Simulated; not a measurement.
# BeGe (triplet): the correlation ladder at distance Ge1–Be2 = 5.722 Å, cc-pVDZ

Aim: climb from Hartree-Fock through coupled cluster and multireference methods for BeGe (triplet) at one geometry and basis, and see what each rung misses.

Method: cc-pVDZ, core rule «outside noble gas», up to 15 orbitals frozen; program: unnamed code, Gaussian basis.

The runs, in order: UHF; CCSD(T) on ROHF; CCSD(T) on UHF; BCCD(T) on ROHF; CISD as a restricted active space (open shells left free, so some higher excitations enter); CCSDT(Q) on ROHF; CCSDT(Q) on UHF; CASSCF and MRCISD+Q, 4 electrons in 4 orbitals; CASSCF and NEVPT2, 4 electrons in 4 orbitals; CASSCF and MRCISD+Q, 6 electrons in 8 orbitals; CASSCF and NEVPT2, 6 electrons in 8 orbitals; Full CI.

22 further runs of the same task are left out: 4 for a known fault of the program, 15 that didn't finish, 3 set aside as unsound or not needed. Runs told in other sessions of the task aren't counted.

## 1. The geometry

The geometry derives from a PBE0/def2-TZVP stationary point (not a proven minimum). One bond is set to the value named and the two fragments are kept rigid. No spin-orbit coupling is included. The filled d shell of Ge may be among the frozen orbitals whatever the setting's name suggests.

2 atoms, charge 0, spin multiplicity 3.

Atoms are counted from 1 here; the program's logs count them from 0.

No contacts short enough for the rule that draws bonds.

In the tables R marks a restricted open-shell determinant and U an unrestricted one; 'pair' is the active space of 4 electrons in 4 orbitals; 'valence' is the active space of 6 electrons in 8 orbitals; energies count from the table's Hartree-Fock row.

## 2. UHF

Contents of in.yaml:

```yaml
crystal:
  periodic: [false, false, false]
  atoms:
    - {symbol: Ge, position_ang: [0.000000, 0.000000, 0.000000]}
    - {symbol: Be, position_ang: [0.000000, 0.000000, 5.722000]}
basis:
  gaussian: {orbitals: cc-pVDZ}
magnetization: {spin_polarized: true, initial_magnetization: 2}
hamiltonian: {xc: hf}
output: {orbitals: {seedname: orbitals}}
```

Launch:

```
$ dft run in.yaml --threads 1 --pin off --events-out ev --progress --plain --max-ram 2393MiB
```

What it wrote, shortened:

```text
Functional definition: HF
  name "HF"
  cite "Fock, Z. Phys. 61, 126 (1930) doi:10.1007/BF01340294"
  parent pbe
[...]
459 factors; integrals over basis functions are off by at most 3.2e-4 eV
[...]
mean field -56868.10656073 eV, -2089.8643695199 hartree, gradient 7.6e-6 eV, S^2 2.137846; 14 other end points of the search recorded, 0 dependent functions left out
reference -56868.10656073 eV, -2089.8643695199 hartree; 19, 17 occupied and 22, 24 virtual orbitals, 459 factors
Total energy: -56868.10656073 eV, -2089.8643695199 hartree
```

Run time: 5.5 s. Hardware: 1 thread of Arm Neoverse V1, shared host.

From the report: ⟨S²⟩ of the determinant 2.138 (pure triplet: 2.00).

## 3. CCSD(T) on ROHF

Contents of in.yaml:

```yaml
crystal:
  periodic: [false, false, false]
  atoms:
    - {symbol: Ge, position_ang: [0.000000, 0.000000, 0.000000]}
    - {symbol: Be, position_ang: [0.000000, 0.000000, 5.722000]}
basis:
  gaussian: {orbitals: cc-pVDZ}
magnetization: {spin_polarized: false, initial_magnetization: 2}
correlation: {method: ccsd_t, electrons: outside_noble_gas}
```

The command is unchanged.

What it wrote, shortened:

```text
Functional definition: HF
  name "HF"
  cite "Fock, Z. Phys. 61, 126 (1930) doi:10.1007/BF01340294"
  parent pbe
[...]
459 factors; integrals over basis functions are off by at most 3.2e-4 eV
[...]
mean field -56868.00467585 eV, -2089.8606253193 hartree, gradient 3.1e-10 eV, S^2 2.000000; 15 other end points of the search recorded, 0 dependent functions left out
[...]
determinant -56868.00467585 eV, -2089.8606253193 hartree, with singles and doubles -56870.83173772 eV, -2089.9645179269 hartree
determinant -56868.00447081 eV, -2089.8606177845 hartree, with singles and doubles -56870.83162025 eV, -2089.9645136101 hartree
determinant -56864.80064802 eV, -2089.7428794686 hartree, with singles and doubles -56866.99992575 eV, -2089.8237014344 hartree
determinant -56864.79020610 eV, -2089.7424957352 hartree, with singles and doubles -56866.98118098 eV, -2089.8230125769 hartree
[...]
determinant -56864.75457375 eV, -2089.7411862704 hartree, with singles and doubles -56866.95293330 eV, -2089.8219744936 hartree
determinant -56864.73206319 eV, -2089.7403590223 hartree, with singles and doubles -56866.94567464 eV, -2089.8217077430 hartree
determinant -56868.00467585 eV, -2089.8606253193 hartree, with singles and doubles -56870.83218053 eV, -2089.9645342000 hartree
determinant -56868.00447081 eV, -2089.8606177845 hartree, with singles and doubles -56870.83131679 eV, -2089.9645024581 hartree
[...]
15 core orbitals not correlated: weight in the atoms' cores, before any rotation towards them, 1.000 or more for the frozen orbitals, at most 0.000 for the correlated occupied ones
reference -56868.00467585 eV, -2089.8606253193 hartree; 4, 2 occupied and 22, 24 virtual orbitals, 459 factors
second order -1.82209326 eV of doubles, -0.05270307 eV of singles
cycle   1  -2.82750433 eV  change    3.6e-7 eV  update   3.2e-6
perturbative correction -0.02202698 eV, -0.0008094766 hartree
Total energy: -56870.85420716 eV, -2089.9653436636 hartree
```

Wall time 10 s (1 thread of Arm Neoverse V1, shared host).

From the report: correlation -2.8495 eV; T1 0.018; largest double amplitude 0.15.

## 4. CCSD(T) on UHF

Edit in.yaml of step 3 so:

```diff
@@ -7,3 +7,3 @@
   gaussian: {orbitals: cc-pVDZ}
-magnetization: {spin_polarized: false, initial_magnetization: 2}
+magnetization: {spin_polarized: true, initial_magnetization: 2}
 correlation: {method: ccsd_t, electrons: outside_noble_gas}
```

The command is unchanged.

What it wrote, shortened:

```text
Functional definition: HF
  name "HF"
  cite "Fock, Z. Phys. 61, 126 (1930) doi:10.1007/BF01340294"
  parent pbe
[...]
459 factors; integrals over basis functions are off by at most 3.2e-4 eV
[...]
mean field -56868.10656073 eV, -2089.8643695199 hartree, gradient 7.1e-10 eV, S^2 2.137845; 43 other end points of the search recorded, 0 dependent functions left out
determinant -56868.10656073 eV, -2089.8643695199 hartree, with singles and doubles -56870.83745293 eV, -2089.9647279570 hartree
determinant -56868.10617162 eV, -2089.8643552203 hartree, with singles and doubles -56870.83743513 eV, -2089.9647273029 hartree
determinant -56868.10587424 eV, -2089.8643442918 hartree, with singles and doubles -56870.83751545 eV, -2089.9647302545 hartree
determinant -56868.10554066 eV, -2089.8643320327 hartree, with singles and doubles -56870.83755302 eV, -2089.9647316353 hartree
[...]
determinant -56868.10532239 eV, -2089.8643240117 hartree, with singles and doubles -56870.84348339 eV, -2089.9649495723 hartree
determinant -56868.10452214 eV, -2089.8642946029 hartree, with singles and doubles -56870.84274960 eV, -2089.9649226060 hartree
determinant -56868.10337421 eV, -2089.8642524172 hartree, with singles and doubles -56870.84347926 eV, -2089.9649494206 hartree
determinant -56868.09762105 eV, -2089.8640409925 hartree, with singles and doubles -56870.84357036 eV, -2089.9649527685 hartree
[...]
15 core orbitals not correlated: weight in the atoms' cores, before any rotation towards them, 1.000 or more for the frozen orbitals, at most 0.000 for the correlated occupied ones
reference -56868.09762105 eV, -2089.8640409925 hartree; 4, 2 occupied and 22, 24 virtual orbitals, 459 factors
second order -1.79413795 eV of doubles, -0.00000000 eV of singles
cycle   1  -2.74594931 eV  change    1.8e-9 eV  update   1.7e-6
perturbative correction -0.02004290 eV, -0.0007365629 hartree
Total energy: -56870.86361326 eV, -2089.9656893314 hartree
```

It took 21 s on 1 thread of Arm Neoverse V1, shared host.

From the report: ⟨S²⟩ of the determinant 2.009 (pure triplet: 2.00); correlation -2.7660 eV; T1 0.012; largest double amplitude 0.15.

## 5. BCCD(T) on ROHF

Contents of in.yaml:

```yaml
crystal:
  periodic: [false, false, false]
  atoms:
    - {symbol: Ge, position_ang: [0.000000, 0.000000, 0.000000]}
    - {symbol: Be, position_ang: [0.000000, 0.000000, 5.722000]}
basis:
  gaussian: {orbitals: cc-pVDZ}
magnetization: {spin_polarized: false, initial_magnetization: 2}
correlation: {method: bccd_t, electrons: outside_noble_gas}
```

Same command.

What it wrote, shortened:

```text
Functional definition: HF
  name "HF"
  cite "Fock, Z. Phys. 61, 126 (1930) doi:10.1007/BF01340294"
  parent pbe
[...]
459 factors; integrals over basis functions are off by at most 3.2e-4 eV
[...]
mean field -56868.00467585 eV, -2089.8606253193 hartree, gradient 3.1e-10 eV, S^2 2.000000; 15 other end points of the search recorded, 0 dependent functions left out
[...]
determinant -56868.00467585 eV, -2089.8606253193 hartree, with singles and doubles -56870.83173772 eV, -2089.9645179269 hartree
determinant -56868.00447081 eV, -2089.8606177845 hartree, with singles and doubles -56870.83162025 eV, -2089.9645136101 hartree
determinant -56864.80064802 eV, -2089.7428794686 hartree, with singles and doubles -56866.99992575 eV, -2089.8237014344 hartree
determinant -56864.79020610 eV, -2089.7424957352 hartree, with singles and doubles -56866.98118098 eV, -2089.8230125769 hartree
[...]
determinant -56864.73206319 eV, -2089.7403590223 hartree, with singles and doubles -56866.94567464 eV, -2089.8217077430 hartree
determinant -56868.00467585 eV, -2089.8606253193 hartree, with singles and doubles -56870.83218053 eV, -2089.9645342000 hartree
determinant -56868.00447081 eV, -2089.8606177845 hartree, with singles and doubles -56870.83131679 eV, -2089.9645024581 hartree
[...]
15 core orbitals not correlated: weight in the atoms' cores, before any rotation towards them, 1.000 or more for the frozen orbitals, at most 0.000 for the correlated occupied ones
reference -56868.00467585 eV, -2089.8606253193 hartree; 4, 2 occupied and 22, 24 virtual orbitals, 459 factors
second order -1.82209326 eV of doubles, -0.05270307 eV of singles
cycle   1  -2.83003445 eV  change   -2.5e-3 eV  update   1.4e-3
[...]
cycle   6  -2.82870957 eV  change    5.7e-6 eV  update   5.1e-6
perturbative correction -0.02096151 eV, -0.0007703214 hartree
Total energy: -56870.85434693 eV, -2089.9653488001 hartree
```

Run time: 10 s. Hardware: 1 thread of Arm Neoverse V1, shared host.

From the report: correlation -2.8497 eV; largest double amplitude 0.15.

## 6. CISD as a restricted active space (open shells left free, so some higher excitations enter)

Edit in.yaml of step 5 so:

```diff
@@ -8,2 +8,2 @@
 magnetization: {spin_polarized: false, initial_magnetization: 2}
-correlation: {method: bccd_t, electrons: outside_noble_gas}
+correlation: {active_space: {ras: {orbitals: [2, 2, 22], electrons: 6, max_holes: 2, max_particles: 2}, fixed_orbitals: true}}
```

Launched as before.

What it wrote:

```text
Functional definition: HF
  name "HF"
  cite "Fock, Z. Phys. 61, 126 (1930) doi:10.1007/BF01340294"
  parent pbe
  exchange = exact_x
  correlation = 0
459 factors; integrals over basis functions are off by at most 3.2e-4 eV
mean field evaluation 1: about -56867.8041 eV, gradient 3.3e0 eV
mean field evaluation 2: about -56867.8046 eV, gradient 3.3e0 eV
mean field evaluation 4: about -56868.0035 eV, gradient 3.0e-1 eV
mean field evaluation 8: about -56868.0047 eV, gradient 6.4e-7 eV
mean field evaluation 16: about -56867.7575 eV, gradient 3.9e0 eV
mean field evaluation 32: about -56867.7575 eV, gradient 3.9e0 eV
mean field evaluation 64: about -56868.0041 eV, gradient 1.1e-1 eV
mean field -56868.00467585 eV, -2089.8606253193 hartree, gradient 3.1e-10 eV, S^2 2.000000; 7 other end points of the search recorded, 0 dependent functions left out
reference -56868.00467585 eV, -2089.8606253193 hartree; 19, 17 occupied and 22, 24 virtual orbitals, 459 factors
state -56870.63936138 eV, -2089.9574482267 hartree
Total energy: -56870.63936138 eV, -2089.9574482267 hartree
```

It took 1.8 s on 1 thread of Arm Neoverse V1, shared host.

From the report: 5,296 determinants.

## 7. CCSDT(Q) on ROHF

Edit in.yaml of step 6 so:

```diff
@@ -8,2 +8,2 @@
 magnetization: {spin_polarized: false, initial_magnetization: 2}
-correlation: {active_space: {ras: {orbitals: [2, 2, 22], electrons: 6, max_holes: 2, max_particles: 2}, fixed_orbitals: true}}
+correlation: {method: ccsdt_q, electrons: outside_noble_gas}
```

The command is unchanged.

What it wrote, shortened:

```text
Functional definition: HF
  name "HF"
  cite "Fock, Z. Phys. 61, 126 (1930) doi:10.1007/BF01340294"
  parent pbe
[...]
725 factors; integrals over basis functions are off by at most 7.5e-8 eV
[...]
mean field -56868.00468712 eV, -2089.8606257338 hartree, gradient 7.0e-6 eV, S^2 2.000000; 13 other end points of the search recorded, 0 dependent functions left out
[...]
determinant -56868.00468712 eV, -2089.8606257338 hartree, with singles and doubles -56870.83182134 eV, -2089.9645209998 hartree
determinant -56868.00447843 eV, -2089.8606180646 hartree, with singles and doubles -56870.83170172 eV, -2089.9645166040 hartree
determinant -56864.80075974 eV, -2089.7428835741 hartree, with singles and doubles -56867.00003353 eV, -2089.8237053953 hartree
determinant -56864.79031503 eV, -2089.7424997382 hartree, with singles and doubles -56866.98130155 eV, -2089.8230170078 hartree
[...]
determinant -56864.73219807 eV, -2089.7403639792 hartree, with singles and doubles -56866.94585358 eV, -2089.8217143187 hartree
determinant -56868.00468712 eV, -2089.8606257338 hartree, with singles and doubles -56870.83226244 eV, -2089.9645372101 hartree
determinant -56868.00447843 eV, -2089.8606180646 hartree, with singles and doubles -56870.83139582 eV, -2089.9645053623 hartree
15 core orbitals not correlated: weight in the atoms' cores, before any rotation towards them, 1.000 or more for the frozen orbitals, at most 0.000 for the correlated occupied ones
reference -56868.00468712 eV, -2089.8606257338 hartree; 4, 2 occupied and 22, 24 virtual orbitals, 725 factors
second order -1.82214528 eV of doubles, -0.05270306 eV of singles
cycle   1  -2.44362100 eV  change   -5.7e-1 eV  update   9.1e-2
[...]
cycle  17  -2.85746166 eV  change   -2.2e-7 eV  update   5.6e-7
perturbative correction -0.00075816 eV, -0.0000278618 hartree
Total energy: -56870.86290694 eV, -2089.9656633746 hartree
```

It took 16 s on 1 thread of Arm Neoverse V1, shared host.

From the report: correlation -2.8582 eV; T1 0.018; largest double amplitude 0.15.

## 8. CCSDT(Q) on UHF

Edit in.yaml of step 7 so:

```diff
@@ -7,3 +7,3 @@
   gaussian: {orbitals: cc-pVDZ}
-magnetization: {spin_polarized: false, initial_magnetization: 2}
+magnetization: {spin_polarized: true, initial_magnetization: 2}
 correlation: {method: ccsdt_q, electrons: outside_noble_gas}
```

Same command.

What it wrote, shortened:

```text
Functional definition: HF
  name "HF"
  cite "Fock, Z. Phys. 61, 126 (1930) doi:10.1007/BF01340294"
  parent pbe
[...]
725 factors; integrals over basis functions are off by at most 7.5e-8 eV
[...]
mean field -56868.10658332 eV, -2089.8643703499 hartree, gradient 4.1e-11 eV, S^2 2.137933; 47 other end points of the search recorded, 0 dependent functions left out
determinant -56868.10658332 eV, -2089.8643703499 hartree, with singles and doubles -56870.83753809 eV, -2089.9647310866 hartree
determinant -56868.10618538 eV, -2089.8643557258 hartree, with singles and doubles -56870.83752064 eV, -2089.9647304452 hartree
determinant -56868.10589157 eV, -2089.8643449287 hartree, with singles and doubles -56870.83760092 eV, -2089.9647333956 hartree
determinant -56868.10555820 eV, -2089.8643326775 hartree, with singles and doubles -56870.83763702 eV, -2089.9647347223 hartree
[...]
determinant -56868.10453825 eV, -2089.8642951949 hartree, with singles and doubles -56870.84285260 eV, -2089.9649263911 hartree
determinant -56868.10340150 eV, -2089.8642534202 hartree, with singles and doubles -56870.84356127 eV, -2089.9649524344 hartree
determinant -56868.09763261 eV, -2089.8640414174 hartree, with singles and doubles -56870.84365281 eV, -2089.9649557984 hartree
[...]
15 core orbitals not correlated: weight in the atoms' cores, before any rotation towards them, 1.000 or more for the frozen orbitals, at most 0.000 for the correlated occupied ones
reference -56868.09763261 eV, -2089.8640414174 hartree; 4, 2 occupied and 22, 24 virtual orbitals, 725 factors
second order -1.79419189 eV of doubles, -0.00000000 eV of singles
cycle   1  -2.35424984 eV  change   -5.6e-1 eV  update   9.1e-2
[...]
cycle  18  -2.77346618 eV  change   -5.9e-9 eV  update   3.5e-7
perturbative correction -0.00073393 eV, -0.0000269715 hartree
Total energy: -56870.87183273 eV, -2089.9659913912 hartree
```

It took 32 s on 1 thread of Arm Neoverse V1, shared host.

From the report: ⟨S²⟩ of the determinant 2.009 (pure triplet: 2.00); correlation -2.7742 eV; T1 0.011; largest double amplitude 0.15.

## 9. CASSCF and MRCISD+Q, 4 electrons in 4 orbitals

Contents of in.yaml:

```yaml
crystal:
  periodic: [false, false, false]
  atoms:
    - {symbol: Ge, position_ang: [0.000000, 0.000000, 0.000000]}
    - {symbol: Be, position_ang: [0.000000, 0.000000, 5.722000]}
basis:
  gaussian: {orbitals: cc-pVDZ}
magnetization: {spin_polarized: false, initial_magnetization: 2}
correlation: {method: fic_mrcisd_q, electrons: outside_noble_gas, active_space: {window: {electrons: 4, orbitals: 4}}}
```

The command is unchanged.

What it wrote, shortened:

```text
Functional definition: HF
  name "HF"
  cite "Fock, Z. Phys. 61, 126 (1930) doi:10.1007/BF01340294"
  parent pbe
[...]
459 factors; integrals over basis functions are off by at most 3.2e-4 eV
[...]
mean field -56868.00467585 eV, -2089.8606253193 hartree, gradient 3.8e-6 eV, S^2 2.000000; 7 other end points of the search recorded, 0 dependent functions left out
reference -56868.00467585 eV, -2089.8606253193 hartree; 19, 17 occupied and 22, 24 virtual orbitals, 459 factors
state -56868.48819276 eV, -2089.8783942382 hartree
contracted CI cycle   1: correlation 0.00000000 eV, 0.0000000000 hartree, residual 7.79e0 eV
contracted CI cycle   2: correlation -2.02493645 eV, -0.0744150419 hartree, residual 1.65e0 eV
contracted CI cycle   3: correlation -2.17513610 eV, -0.0799347775 hartree, residual 7.02e-1 eV
contracted CI cycle   4: correlation -2.19546723 eV, -0.0806819326 hartree, residual 1.82e-1 eV
[...]
contracted CI cycle   2: correlation -2.02651315 eV, -0.0744729846 hartree, residual 1.65e0 eV
contracted CI cycle   3: correlation -2.17690828 eV, -0.0799999039 hartree, residual 7.02e-1 eV
contracted CI cycle   4: correlation -2.19729513 eV, -0.0807491066 hartree, residual 1.82e-1 eV
contracted CI cycle   5: correlation -2.19875171 eV, -0.0808026349 hartree, residual 5.10e-2 eV
contracted CI cycle   6: correlation -2.19884817 eV, -0.0808061797 hartree, residual 1.21e-2 eV
contracted CI cycle   7: correlation -2.19885280 eV, -0.0808063499 hartree, residual 3.09e-3 eV
contracted CI cycle   8: correlation -2.19885307 eV, -0.0808063599 hartree, residual 9.63e-4 eV
state -56868.48705479 eV, -2089.8783524186 hartree; corrected -56870.91084847 eV, -2089.9674251935 hartree
state -56868.33694852 eV, -2089.8728361150 hartree; corrected -56870.97965365 eV, -2089.9699537370 hartree
WARN: the results are in doubt because another end's mean lies 0.151 eV lower, and its corrected mean 0.070 eV higher
Total energy: -56870.97965365 eV, -2089.9699537370 hartree
In doubt: another end's mean lies 0.151 eV lower, and its corrected mean 0.070 eV higher
```

Wall time 9 s (1 thread of Arm Neoverse V1, shared host).

From the report: 8 determinants; active occupations 1.97, 1.00, 1.00, 0.03. The program marks this result as in doubt; its last lines say why.

## 10. CASSCF and NEVPT2, 4 electrons in 4 orbitals

Edit in.yaml of step 9 so:

```diff
@@ -8,2 +8,2 @@
 magnetization: {spin_polarized: false, initial_magnetization: 2}
-correlation: {method: fic_mrcisd_q, electrons: outside_noble_gas, active_space: {window: {electrons: 4, orbitals: 4}}}
+correlation: {method: sc_nevpt2, electrons: outside_noble_gas, active_space: {window: {electrons: 4, orbitals: 4}}}
```

Same command.

What it wrote, shortened:

```text
Functional definition: HF
  name "HF"
  cite "Fock, Z. Phys. 61, 126 (1930) doi:10.1007/BF01340294"
  parent pbe
[...]
459 factors; integrals over basis functions are off by at most 3.2e-4 eV
[...]
mean field -56868.00467585 eV, -2089.8606253193 hartree, gradient 3.8e-6 eV, S^2 2.000000; 7 other end points of the search recorded, 0 dependent functions left out
reference -56868.00467585 eV, -2089.8606253193 hartree; 19, 17 occupied and 22, 24 virtual orbitals, 459 factors
state -56868.48819276 eV, -2089.8783942382 hartree
state -56868.48819276 eV, -2089.8783942382 hartree; corrected -56869.96993866 eV, -2089.9328473956 hartree
state -56868.33694852 eV, -2089.8728361150 hartree
state -56868.33694852 eV, -2089.8728361150 hartree; corrected -56870.02576765 eV, -2089.9348990731 hartree
state -56868.33694852 eV, -2089.8728361150 hartree; corrected -56870.02576765 eV, -2089.9348990731 hartree
state -56868.48705479 eV, -2089.8783524186 hartree
state -56868.48705479 eV, -2089.8783524186 hartree; corrected -56869.96981808 eV, -2089.9328429645 hartree
state -56868.33694852 eV, -2089.8728361150 hartree; corrected -56870.02576765 eV, -2089.9348990731 hartree
WARN: the results are in doubt because another end's mean lies 0.151 eV lower, and its corrected mean 0.056 eV higher
Total energy: -56870.02576765 eV, -2089.9348990731 hartree
In doubt: another end's mean lies 0.151 eV lower, and its corrected mean 0.056 eV higher
```

Wall time 8 s (1 thread of Arm Neoverse V1, shared host).

From the report: 8 determinants; active occupations 1.97, 1.00, 1.00, 0.03. The program marks this result as in doubt; its last lines say why.

[end of part 1 of 2]
